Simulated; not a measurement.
YScO2: equation of state with LDA

The system is YScO2.

```
Y Sc O
1.0
     1.79327    1.03535    6.13181
    -1.79327    1.03535    6.13181
     0.00000   -2.07069    6.13181
Y Sc O
1 1 2
Direct
  0.50000 0.50000 0.50000
  0.00000 0.00000 0.00000
  0.89002 0.89002 0.89002
  0.10998 0.10998 0.10998
```

The cell comes from a database or a generator and needn't be the stable form of this composition.

```json
{
 "Program": "unnamed code",
 "Task": "equation of state",
 "Functional": "LDA",
 "Potentials or basis": "built-in PAW",
 "Cutoff": "420 eV",
 "Density cutoff": "1680 eV",
 "k mesh": "9 × 9 × 9",
 "Occupations": "fermi-dirac, width 0.05 eV",
 "Spin": "no spin polarisation"
}
```

| Quantity | Value |
| --- | --- |
| Equilibrium volume | 15.90 Å³/atom (rough: see the caveat) |
| Bulk modulus at fixed shape and positions | 137 GPa (rough) |

Energy against volume, from the lowest point:
```csv
volume (Å³/atom),energy (meV/atom)
16.052,0.00
16.394,5.61
16.736,16.52
17.077,32.28
17.419,52.29
17.760,76.14
18.102,103.45
```

All runs of the series together: 28 s on 2 threads of Arm Neoverse V1, with other jobs on the host.

Caveat: the minimum lies near or beyond the end of the volumes run; the cell was scaled at fixed shape and fractional positions, which overstates the stiffness of a crystal with free parameters, most of all of layers and chains.
